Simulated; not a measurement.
ZrB:

```xyz
2
Lattice="0.0000 2.3250 2.3250 2.3250 0.0000 2.3250 2.3250 2.3250 0.0000" Properties=species:S:1:pos:R:3 pbc="T T T"
Zr    0.0000    0.0000    0.0000
B     2.3250    2.3250    2.3250
```

Base run:

| Quantity | Value |
| --- | --- |
| Program | unnamed code |
| Functional | PBEsol |
| Potentials or basis | built-in PAW |
| Cutoff | 420 eV (not typed: the program's choice for these potentials) |
| k mesh | 10 × 10 × 10 |
| Occupations | fermi-dirac, width 0.05 eV |
| Spin | no spin polarisation |
| Hubbard terms | Zr d U = 6 eV |

Its results: band gap on the k mesh none (metal or under the smearing width); pressure 40.5 GPa.

**Question.** The run is repeated on the same cell with these changes: hubbard terms from Zr d U = 6 eV to Zr d U = 3 eV. What comes out?

**Answer.** Band gap on the k mesh none (metal or under the smearing width); pressure 34.2 GPa.

Caveats: the pressure on the cell as given is tens of GPa; U without spin polarisation on a metal has little footing; the PAW data sets come from PBE, with cores solved anew for the run's functional, which leaves a small shift of forces and pressure; the U is typed as a test and isn't derived for this compound.

Cost: two timed runs behind this (PBEsol+U band structure; inputs of 2 atoms) took 2 s of wall time each, on 2 threads of AMD EPYC 7R43 (Zen 3). Launch command: `dft run input.yaml --threads 2 --pin off --max-ram 5632MiB --backend cpu --events-out ev --progress --plain --runs-dir out`. The hosts were shared, and the program was a development build.
